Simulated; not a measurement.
# Fe7W6: a trial structure relaxed, part 2 of 2

Aim: relax Fe7W6 from this start, structure listed in a database for this formula (R-3m, No. 166), and see where it ends.

DFT PBE, scalar-relativistic, plane waves, PAW. Earlier steps stand in the parts before.

**3. Full relaxation**

The input, input.yaml:

```yaml
crystal:
  lattice:
    - [2.3858079248, 1.3774468476, 8.6424527467]
    - [-2.3858079248, 1.3774468476, 8.6424527467]
    - [0.0, -2.7548936952, 8.6424527467]
  atoms:
    - { symbol: Fe, position: [0.0, 0.0, 0.0], spin: 1.82 }
    - { symbol: Fe, position: [0.090782, 0.090782, 0.589221], spin: 1.29 }
    - { symbol: Fe, position: [0.090782, 0.589221, 0.090782], spin: 1.29 }
    - { symbol: Fe, position: [0.589221, 0.090782, 0.090782], spin: 1.29 }
    - { symbol: Fe, position: [0.410779, 0.909218, 0.909218], spin: 1.29 }
    - { symbol: Fe, position: [0.909218, 0.909218, 0.410779], spin: 1.29 }
    - { symbol: Fe, position: [0.909218, 0.410779, 0.909218], spin: 1.29 }
    - { symbol: W, position: [0.1661, 0.1661, 0.1661] }
    - { symbol: W, position: [0.8339, 0.8339, 0.8339] }
    - { symbol: W, position: [0.347437, 0.347437, 0.347437] }
    - { symbol: W, position: [0.652563, 0.652563, 0.652563] }
    - { symbol: W, position: [0.45037, 0.45037, 0.45037], spin: -0.15 }
    - { symbol: W, position: [0.54963, 0.54963, 0.54963], spin: -0.15 }
basis:
  ecutwfc: 420
kpoints:
  mp_grid: { grid: [12, 12, 12] }
hamiltonian:
  xc: pbe
scf:
  occupations: { method: gaussian, width: 0.1 }
output:
  forces: true
  stress: true
  eigenvalues: true
  populations: true
magnetization:
  spin_polarized: true
relax:
  adjacent_minimum: "off"
  f_tol: 0.01
  max_steps: 80
  cell: { stress_tol: 0.05 }
```

Started as:

```
> dft run input.yaml --threads 4 --pin off --max-ram 10240MiB --backend cpu --events-out ev --progress --plain --runs-dir out
```

The program printed:

```text
Warning: RAYON_NUM_THREADS=4 ignored (pool sized by the plan → 4); use --threads N
basis.fft_grid_basis auto: the FFT boxes are laid along the combinations [[1, 0, -1], [0, 1, -1], [0, 0, 1]] of the cell's own vectors, 4.772, 4.772 and 9.071 Å long. The dense box has 32×32×64 points. Along the cell's own vectors, as sized, it would have 64×64×64, 4.00 times as many. Of the 12 symmetry operations that the crystal satisfies within crystal.symmetry.tolerance (time reversal apart; of a slab, those that keep its plane) the dense box along the cell's own vectors carries 12, and the one as laid loses 8 of those. basis.fft_grid_basis: typed keeps the cell's own vectors: state it where this run's energies or levels are differenced outside the engine with another run's, or held beside a run that keeps those vectors.
Engine: dft, aarch64-unknown-linux-gnu
Pseudopotentials: kind: paw
Pseudopotential: Fe, paw, valence charge 16, recommended cutoff 420 eV (normal), Fe.paw
Pseudopotential: W, paw, valence charge 14, recommended cutoff 420 eV (normal), W.paw
Functional definition: PBE
  parameter kappa = 0.804
  parameter beta = 0.06672455060314922
  exchange = pbe_x(kappa = kappa, mu = beta*pi^2/3)
  correlation = pbe_c(beta = beta)
Crystal: 13 atoms, lattice volume = 170.411 Å³
Basis set: ecut = 420 eV, 3287 PW (Γ), FFT grids on a1−a3, a2−a3, a3, exchange–correlation on 64×64×128 points (8 copies of the dense FFT grid, shifted against one another)
Bands: 124, of which v1, the nominal top of the filled ones, is band 98 counted from 1 (97 counted from 0)
Symmetry: 12 space group operations
Space group: R-3m (ITA 166), of the structure as read, at distance tolerance 5.5e-5 Å
Magnetic group: BNS 166.97 (UNI 1327), of the structure as read, at distance tolerance 5.5e-5 Å
k-points: 189 of 1728
Non-local potential: Fe, projectors of the file, l = 0: 3, l = 1: 2, l = 2: 3, l = 3: 1
Non-local potential: W, projectors of the file, l = 0: 3, l = 1: 2, l = 2: 2, l = 3: 1
PAW form: soft (Blöchl's): semilocal exchange-correlation on the pseudo side does not see the compensation charge
PAW one-centre angular grid: Fe, 590 points (default); XC on 64 Gauss nodes
PAW one-centre angular grid: W, 590 points (default); XC on 64 Gauss nodes
Initial density: superposition of atomic densities (chi_scale 0.1, normalization cell)
Starting moments: Σ|m| = 9.86 μB on 9 of 13 sites
Initial wavefunctions: pseudopotential atomic-orbital guess
Functional: x = pbe(κ = 0.804, μ = 0.2195149727645171), c = pbe(β = 0.06672455060314922)
SCF iter   1: F=—  HF=-93674.732363 eV  |F-HF|=—  |Δ(HF+E_count)|=         —  Δρ=5.80e-2 (↑5.28e-2 ↓5.80e-2)  dr2=1.46e1  dr2_m=2.21e-1  M=8.101 μB ∫|m|=9.453 μB  β_m=0.30  ethr=3.10e-3  ⟨swp⟩=4.9  Hψ=138652  notcnv=0  defer=128
Mixer restart at iter 1: flushing history
preconditioner: auto → Kerker (q_TF=auto, 2.793 Å⁻¹)  [metal: Δε(μ)=0.001 eV  Ē_g=5.327 eV  σ=0.100 eV  W_gap=0.00  n_scr=60 (ndim 8)  ℏωp=27.3 eV  f_vac=0.000  D(μ)=13.90/eV (n_scr^D=148)]
spin=Collinear: Kerker preconditioning applied to the charge; magnetization (m = ρ↑ − ρ↓) channel mixes plain (no charge-response kernel on spin).
SCF iter   2: F=—  HF=-93669.380397 eV  |F-HF|=—  |Δ(HF+E_count)|=    5.35e0  Δρ=2.94e-2 (↑2.58e-2 ↓2.94e-2)  dr2=7.70e0  dr2_m=1.60e-1  M=8.200 μB ∫|m|=9.616 μB  β_m=0.39  ethr=3.10e-3  ⟨swp⟩=2.3  Hψ=73298  notcnv=0  defer=5863
SCF iter   3: F=—  HF=-93670.823689 eV  |F-HF|=—  |Δ(HF+E_count)|=    1.44e0  Δρ=2.02e-2 (↑1.96e-2 ↓2.02e-2)  dr2=5.85e0  dr2_m=7.61e-2  M=8.167 μB ∫|m|=9.629 μB  β_m=0.69  ethr=3.10e-3  ⟨swp⟩=2.0  Hψ=50290  notcnv=0  defer=5866
SCF iter   4: F=—  HF=-93672.875746 eV  |F-HF|=—  |Δ(HF+E_count)|=    2.05e0  Δρ=9.97e-3 (↑9.97e-3 ↓9.79e-3)  dr2=1.42e0  dr2_m=7.74e-4  M=8.001 μB ∫|m|=9.624 μB  β_m=0.74  ethr=2.99e-3  ⟨swp⟩=2.5  Hψ=71384  notcnv=0  defer=5690
SCF iter   5: F=—  HF=-93672.663156 eV  |F-HF|=—  |Δ(HF+E_count)|=   2.13e-1  Δρ=7.08e-3 (↑7.08e-3 ↓6.35e-3)  dr2=2.53e-1  dr2_m=5.51e-4  M=7.916 μB ∫|m|=9.584 μB  β_m=0.87  ethr=7.24e-4  ⟨swp⟩=2.2  Hψ=65004  notcnv=0  defer=5654
SCF iter   6: F=—  HF=-93672.750208 eV  |F-HF|=—  |Δ(HF+E_count)|=         —  Δρ=5.38e-3 (↑5.38e-3 ↓4.37e-3)  dr2=1.82e-1  dr2_m=2.43e-3  M=7.929 μB ∫|m|=9.633 μB  β_m=0.87  ethr=1.29e-4  ⟨swp⟩=2.3  Hψ=64559  notcnv=0  defer=5606
Mixer restart at iter 6: flushing history
SCF iter   7: F=—  HF=-93672.786337 eV  |F-HF|=—  |Δ(HF+E_count)|=   3.61e-2  Δρ=1.03e-2 (↑1.03e-2 ↓2.67e-3)  dr2=1.79e-1  dr2_m=2.67e-2  M=8.178 μB ∫|m|=9.889 μB  β_m=0.48  ethr=9.31e-5  ⟨swp⟩=2.0  Hψ=88154  notcnv=0  defer=5606
SCF iter   8: F=—  HF=-93672.754931 eV  |F-HF|=—  |Δ(HF+E_count)|=   3.14e-2  Δρ=3.74e-3 (↑3.74e-3 ↓9.06e-4)  dr2=1.50e-2  dr2_m=5.81e-3  M=8.109 μB ∫|m|=9.825 μB  β_m=0.81  ethr=9.15e-5  ⟨swp⟩=2.0  Hψ=82546  notcnv=0  defer=5624
SCF iter   9: F=—  HF=-93672.751023 eV  |F-HF|=—  |Δ(HF+E_count)|=   3.91e-3  Δρ=1.73e-3 (↑1.73e-3 ↓9.06e-4)  dr2=1.03e-2  dr2_m=3.30e-4  M=8.120 μB ∫|m|=9.849 μB  β_m=0.79  ethr=7.68e-6  ⟨swp⟩=2.0  Hψ=71005  notcnv=0  defer=5593
SCF iter  10: F=—  HF=-93672.751133 eV  |F-HF|=—  |Δ(HF+E_count)|=   1.10e-4  Δρ=4.81e-4 (↑4.81e-4 ↓2.98e-4)  dr2=1.46e-3  dr2_m=2.32e-5  M=8.101 μB ∫|m|=9.829 μB  β_m=0.80  ethr=5.24e-6  ⟨swp⟩=2.0  Hψ=83867  notcnv=0  defer=5593
SCF iter  11: F=—  HF=-93672.751140 eV  |F-HF|=—  |Δ(HF+E_count)|=   6.71e-6  Δρ=2.42e-4 (↑1.85e-4 ↓2.42e-4)  dr2=1.46e-4  dr2_m=3.85e-5  M=8.096 μB ∫|m|=9.823 μB  β_m=0.65  ethr=7.45e-7  ⟨swp⟩=2.0  Hψ=63015  notcnv=0  defer=5585
SCF iter  12: F=—  HF=-93672.751131 eV  |F-HF|=—  |Δ(HF+E_count)|=   8.62e-6  Δρ=1.09e-4 (↑8.09e-5 ↓1.09e-4)  dr2=7.97e-6  dr2_m=1.32e-5  M=8.098 μB ∫|m|=9.826 μB  β_m=0.83  ethr=7.47e-8  ⟨swp⟩=2.0  Hψ=60840  notcnv=0  defer=5584
SCF iter  13: F=—  HF=-93672.751138 eV  |F-HF|=—  |Δ(HF+E_count)|=   6.80e-6  Δρ=5.57e-5 (↑2.70e-5 ↓5.57e-5)  dr2=1.35e-5  dr2_m=1.09e-6  M=8.106 μB ∫|m|=9.838 μB  β_m=0.80  ethr=4.06e-9  ⟨swp⟩=2.0  Hψ=73342  notcnv=0  defer=5584
SCF iter  14: F=—  HF=-93672.751138 eV  |F-HF|=—  |Δ(HF+E_count)|=   1.31e-7  Δρ=1.27e-5 (↑1.03e-5 ↓1.27e-5)  dr2=8.28e-7  dr2_m=8.02e-8  M=8.104 μB ∫|m|=9.835 μB  β_m=0.87  ethr=4.06e-9  ⟨swp⟩=2.0  Hψ=62618  notcnv=0  defer=5584
SCF iter  15: F=—  HF=-93672.751138 eV  |F-HF|=—  |Δ(HF+E_count)|=   3.41e-9  Δρ=5.22e-6 (↑2.23e-6 ↓5.22e-6)  dr2=5.61e-8  dr2_m=1.74e-8  M=8.104 μB ∫|m|=9.835 μB  β_m=0.94  ethr=4.22e-10  ⟨swp⟩=2.0  Hψ=59800  notcnv=0  defer=5584
SCF iter  16: F=—  HF=-93672.751138 eV  |F-HF|=—  |Δ(HF+E_count)|=   3.26e-9  Δρ=3.03e-6 (↑3.03e-6 ↓1.56e-6)  dr2=2.70e-8  dr2_m=1.44e-9  M=8.104 μB ∫|m|=9.835 μB  β_m=0.97  ethr=2.86e-11  ⟨swp⟩=2.0  Hψ=64445  notcnv=0  defer=5584
SCF iter  17: F=-93672.751138 eV  HF=-93672.751138 eV  |F-HF|=5.09e-8  |Δ(HF+E_count)|=  3.49e-10  Δρ=2.59e-6 (↑2.31e-6 ↓2.59e-6)  dr2=5.13e-8  dr2_m=1.85e-10  M=8.104 μB ∫|m|=9.835 μB  ethr=1.38e-11  ⟨swp⟩=9.0  Hψ=167368  notcnv=0
SCF 1 converged in 17 iterations: F = -93672.751138 eV  dr2 = 5.13e-8
relax step   1: F+E_penalty+E_count = -93672.75113780 eV  Δ(F+E_penalty+E_count) = +0.000e0 eV  max|allowed force component| = 8.569e-2 eV/Å  Δτ_max = 0.0000 Å  P = -1.238 GPa  Ω = 170.411 Å³  (17 SCF iters, dr2 threshold 1.00e-7 eV, accepted)
[... 21 lines left out ...]
relax step   2: F+E_penalty+E_count = -93672.75402399 eV  Δ(F+E_penalty+E_count) = -2.886e-3 eV  max|allowed force component| = 8.024e-2 eV/Å  Δτ_max = 0.0085 Å  P = +0.539 GPa  Ω = 169.243 Å³  energy of the carried Pulay correction = +6.336e-4 eV  (12 SCF iters, dr2 threshold 1.30e-6 eV, accepted)
[... 17 lines left out ...]
relax step   3: F+E_penalty+E_count = -93672.75529906 eV  Δ(F+E_penalty+E_count) = -1.275e-3 eV  max|allowed force component| = 1.683e-2 eV/Å  Δτ_max = 0.0039 Å  P = -0.042 GPa  Ω = 169.598 Å³  energy of the carried Pulay correction = +4.406e-4 eV  (12 SCF iters, dr2 threshold 9.85e-7 eV, accepted)
[... 16 lines left out ...]
relax step   4: F+E_penalty+E_count = -93672.75545021 eV  Δ(F+E_penalty+E_count) = -1.511e-4 eV  max|allowed force component| = 7.336e-3 eV/Å  Δτ_max = 0.0016 Å  P = -0.031 GPa  Ω = 169.557 Å³  energy of the carried Pulay correction = +4.626e-4 eV  (11 SCF iters, dr2 threshold 1.77e-8 eV, accepted)
[... 16 lines left out ...]
relax step   5: F+E_penalty+E_count = -93672.75552043 eV  Δ(F+E_penalty+E_count) = -7.022e-5 eV  max|allowed force component| = 9.897e-3 eV/Å  Δτ_max = 0.0015 Å  P = +0.006 GPa  Ω = 169.500 Å³  energy of the carried Pulay correction = +4.939e-4 eV  (11 SCF iters, dr2 threshold 1.08e-8 eV, accepted)
[... 15 lines left out ...]
relax step   6: F+E_penalty+E_count = -93672.75505447 eV  Δ(F+E_penalty+E_count) = +4.660e-4 eV  max|allowed force component| = 9.939e-3 eV/Å  Δτ_max = 0.0000 Å  P = +0.005 GPa  Ω = 169.500 Å³  stress off target by 2.02e-2 GPa  SCF on the basis re-selected at this cell (its energy is not comparable with the rows above)  (10 SCF iters)
basis re-selected at this cell: Δ(F+E_penalty+E_count) = +4.660e-4 eV, ΔP = -0.002 GPa vs the last step (what re-selecting the basis moved, of the pressure what is left beyond the Pulay correction that the steps carried, after the strain that the cell walked since its last selection, with what the two solves' SCF thresholds leave and, on support functions, any second-order correction that the steps lacked; it is no measure of the basis error at this ecutwfc). This SCF's stress stands 2.02e-2 GPa from its target on what of the cell is left free (relax.cell.stress_tol is 5.00e-2 GPa) and its largest allowed force component is 9.94e-3 eV/Å (relax.f_tol is 1.00e-2 eV/Å): within both
SCF converged after 10 iterations
Magnetization: 7.7950 μB (101.8975 up, 94.1025 down)
Absolute magnetization: 9.5052 μB (∫|ρ↑−ρ↓|, with the PAW one-centre terms)
Spin contamination: 0.4659 ħ² per cell (⟨S²⟩ above its minimum at these occupations)
Per-site moments (μB) at R_I (Å): [(1.5704605112219228, 0.9936833844518685), (1.1441344226485042, 0.9792624165983516), (1.1441344226485048, 0.9792624165983516), (1.1441344226485037, 0.9792624165983516), (1.1441344226485037, 0.9792624165983514), (1.1441344226485035, 0.9792624165983514), (1.1441344226485046, 0.9792624165983514), (-0.07883539657463853, 1.1145263056901156), (-0.07883539657463899, 1.1145263056901156), (-0.011809102083719552, 1.1005836903002473), (-0.011809102083719753, 1.100583690300246), (-0.1287598484566414, 1.0557430148993066), (-0.1287598484566413, 1.0557430148993066)]
Free energy (F): -93672.755054 eV
Harris-Foulkes:  -93672.755054 eV  (|F-HF|=0.00e0)
Internal energy: -93672.674778 eV  (E = F + TS)
E sigma→0 (E₀):  -93672.714916 eV
Entropy (-TS):   -0.080277 eV (-6.175 meV/atom)
Fermi energy:    21.378913 eV
--- Per-component energies (eV) ---
  E_band       = -1770.939163
  E_kinetic    = 5170.988463
  E_local      = -19659.830554  (includes V_loc(G=0)·N_el)
  E_nonlocal   = 1497.495559
  E_hartree    = 8269.776444
  E_xc         = -2435.535870
  E_vxc        = -2507.297487  (∫ρ·V_xc dr)
  E_paw        = -60919.034733  (= ΣΔE_a)
  E_vpaw       = -2811.854049  (= ΣTr[D̂ρ^β])
  E_aug_tail   = 0.006088  (compensation charges beyond the density's cutoff)
  E_ewald      = -25596.540176
  E_smearing   = -0.080277  (= −TS)
  E_closure    = -0.000000  (closes the sum)
  Σ components = -93672.755054   (vs F -93672.755054, Δ=0.00e0)
--- Forces (eV/Å), atoms counted from 1 ---
  atom   1  Fe    -0.00000000     0.00000000     0.00000000
  atom   2  Fe     0.00000000     0.00169185     0.00071830
  atom   3  Fe     0.00146518    -0.00084592     0.00071830
  atom   4  Fe    -0.00146518    -0.00084592     0.00071830
  atom   5  Fe     0.00146518     0.00084592    -0.00071830
  atom   6  Fe    -0.00000000    -0.00169185    -0.00071830
  atom   7  Fe    -0.00146518     0.00084592    -0.00071830
  atom   8  W     -0.00000000    -0.00000000     0.00069355
  atom   9  W      0.00000000     0.00000000    -0.00069355
  atom  10  W     -0.00000000     0.00000000    -0.00324072
  atom  11  W      0.00000000    -0.00000000     0.00324072
  atom  12  W     -0.00000000     0.00000000     0.00993866
  atom  13  W      0.00000000    -0.00000000    -0.00993866
  max |Σ_I F_I| component: 3.47e-18 eV/Å
--- Stress (GPa, compression-positive) ---
       -0.002984      -0.000000       0.000000
       -0.000000      -0.002984      -0.000000
        0.000000      -0.000000       0.020212
  P = ⅓ Tr σ = 0.0047 GPa (0.047 kbar)
--- Band table (eV; the first three rows and the last of 378) ---
  k-point 0 ↑: bands = ["-66.5756", "-66.3983", "-66.3943", "-66.3229", "-66.3229", "-66.3229", "-66.3229", "-52.5314", "-52.5023", "-52.4767", "-52.4147", "-52.3551", "-52.2918", "-32.7905", "-32.7053", "-32.6616", "-32.6616", "-32.6175", "-32.4908", "-32.4883", "-32.4883", "-32.4847", "-32.4847", "-32.4283", "-32.4283", "-32.4009", "-32.4009", "-32.3860", "-32.2227", "-32.2227", "-32.1832", "-32.1832", "-32.1815", "-32.1815", "-17.1886", "-16.9627", "-16.9627", "-16.9050", "-16.9050", "-16.8925", "-16.7719", "-16.7289", "-16.7289", "-16.6280", "-16.5743", "-16.5282", "-16.5282", "-16.5228", "-16.5228", "-16.3008", "-16.3008", "-16.1062", "12.2043", "14.4389", "14.7688", "16.0640", "16.4179", "16.4179", "16.5088", "16.8309", "16.8309", "16.8374", "16.9830", "17.3059", "17.3059", "17.3060", "17.8174", "17.8174", "18.2270", "18.2270", "18.2580", "18.4555", "18.4555", "18.5634", "18.5909", "18.5909", "18.7006", "18.7006", "19.1501", "19.1501", "19.4070", "19.4070", "19.6543", "19.8552", "19.8552", "19.9166", "20.1921", "20.1921", "20.2093", "20.2093", "20.2271", "20.2271", "20.2333", "20.2966", "20.3343", "20.5616", "20.6403", "20.6403", "20.6999", "20.6999", "21.0644", "21.0644", "21.8017", "21.8017", "21.9543", "22.1075", "22.1842", "22.1843", "22.4219", "22.4219", "22.4537", "22.4537", "22.6547", "22.6547", "24.1395", "24.4306", "24.4306", "24.6012", "24.6012", "24.6546", "24.6546", "26.4892", "28.0611", "28.0611"]
[... 3 lines left out ...]
--- Relaxed structure (5 steps of the walk, 5 accepted, 1 SCFs on fresh bases) ---
  F+E_penalty+E_count = -93672.75505447 eV   max|allowed force component| = 9.939e-3 eV/Å   (the final SCF, on the basis selected at the relaxed cell)
  cell:  # Å, volume = 169.4997 Å³
    - [2.3814091662001804, 1.3749072231563153, 8.628000615230857]
    - [-2.3814091662001804, 1.3749072231563153, 8.628000615230857]
    - [2.5018593794490976e-35, -2.7498144463126306, 8.628000615230857]
  atoms:
    - { symbol: Fe, position: [6.1230889461165775e-21, 6.341568832552222e-21, 6.232328889334386e-21] }
    - { symbol: Fe, position: [0.09088424867430045, 0.09088424867430045, 0.5893222173522814] }
    - { symbol: Fe, position: [0.0908842486743005, 0.5893222173522813, 0.09088424867430045] }
    - { symbol: Fe, position: [0.5893222173522813, 0.0908842486743005, 0.09088424867430045] }
    - { symbol: Fe, position: [0.41067778264771854, 0.9091157513256993, 0.9091157513256993] }
    - { symbol: Fe, position: [0.9091157513256993, 0.9091157513256993, 0.4106777826477185] }
    - { symbol: Fe, position: [0.9091157513256993, 0.41067778264771854, 0.9091157513256993] }
    - { symbol: W, position: [0.16606326590678047, 0.16606326590678047, 0.16606326590678047] }
    - { symbol: W, position: [0.8339367340932193, 0.8339367340932193, 0.8339367340932193] }
    - { symbol: W, position: [0.34748223246551974, 0.34748223246551974, 0.34748223246551974] }
    - { symbol: W, position: [0.65251776753448, 0.65251776753448, 0.65251776753448] }
    - { symbol: W, position: [0.45056063932705953, 0.45056063932705953, 0.45056063932705953] }
    - { symbol: W, position: [0.5494393606729403, 0.5494393606729403, 0.5494393606729403] }
--- Löwdin populations: 13 sites ---
  site symbol       q [e]    m [muB]
     0     Fe     15.7258     1.5926
     1     Fe     15.7792     1.1649
     2     Fe     15.7792     1.1649
     3     Fe     15.7792     1.1649
     4     Fe     15.7792     1.1649
     5     Fe     15.7792     1.1649
     6     Fe     15.7792     1.1649
     7      W     13.8763    -0.1125
     8      W     13.8763    -0.1125
     9      W     13.9320    -0.0152
    10      W     13.9320    -0.0152
    11      W     13.8886    -0.1849
    12      W     13.8886    -0.1849
  spilling = 0.011249 (of n_electrons = 196.000000)
```

Run time: 22 min. Hardware: 4 threads of Arm Neoverse V1, shared host; peak memory 4.9 GiB.

Step by step:

| step | E - E(step 1) (eV/cell) | largest force component (eV/Å) | pressure (GPa) | volume (Å³) |
| --- | --- | --- | --- | --- |
| 1 | 0.0000 | 0.0857 | -1.24 | 170.41 |
| 2 | -0.0029 | 0.0802 | 0.54 | 169.24 |
| 3 | -0.0042 | 0.0168 | -0.04 | 169.60 |
| 4 | -0.0043 | 0.0073 | -0.03 | 169.56 |
| 5 | -0.0044 | 0.0099 | 0.01 | 169.50 |
| 6 | -0.0039 | 0.0099 | 0.00 | 169.50 |

Step 1 is the start. Step 6 repeats the geometry before it on a plane-wave basis chosen anew for that cell, so its energy need not be comparable with the rows above.

Lengths and angles in the start's conventional setting:

|  | before | after | change |
| --- | --- | --- | --- |
| a (Å) | 4.772 | 4.763 | -0.2 % |
| b (Å) | 4.772 | 4.763 | -0.2 % |
| c (Å) | 25.927 | 25.884 | -0.2 % |
| volume (Å³/atom) | 13.11 | 13.04 | -0.5 % |
| shortest distance (Å) | 2.378 | 2.374 | -0.2 % |
| space group (0.01 Å) | R-3m | R-3m | same |

The run keeps the 12 symmetry operations of the start, so it could not have lowered the symmetry.

By site:

```csv
atom,moment in the atom's sphere (μB),Löwdin electrons
Fe1,1.57,15.73
Fe2,1.14,15.78
Fe3,1.14,15.78
Fe4,1.14,15.78
Fe5,1.14,15.78
Fe6,1.14,15.78
Fe7,1.14,15.78
W8,-0.08,13.88
W9,-0.08,13.88
W10,-0.01,13.93
W11,-0.01,13.93
W12,-0.13,13.89
W13,-0.13,13.89
```

The Löwdin counts miss 2.21 of the 196 electrons, which the atomic orbitals do not span, so they are no charges.

**4. Results**

The summary covers parts 1 to 2. Changes of volume or cell count from the first structure of part 1.

Formation energies count from the elements, computed with the same settings in runs not shown here.

```
                          quantity                                                                        value
               cell (conventional)  a = 4.763 Å, b = 4.763 Å, c = 25.884 Å, α = 90.00°, β = 90.00°, γ = 120.00°
                       space group                                                               R-3m (No. 166)
                            volume                                                                13.04 Å³/atom
                   gap on the mesh                                                                 none (metal)
formation energy from the elements                                                               -0.029 eV/atom
                    largest moment                                                                      1.57 μB
```

The space group stayed R-3m, and from the first guess the volume went from 13.11 to 13.04 Å³/atom. With -0.03 eV/atom it lies under the elements, which doesn't yet make it stable against other compounds of them. Spin-orbit coupling is left out for W.
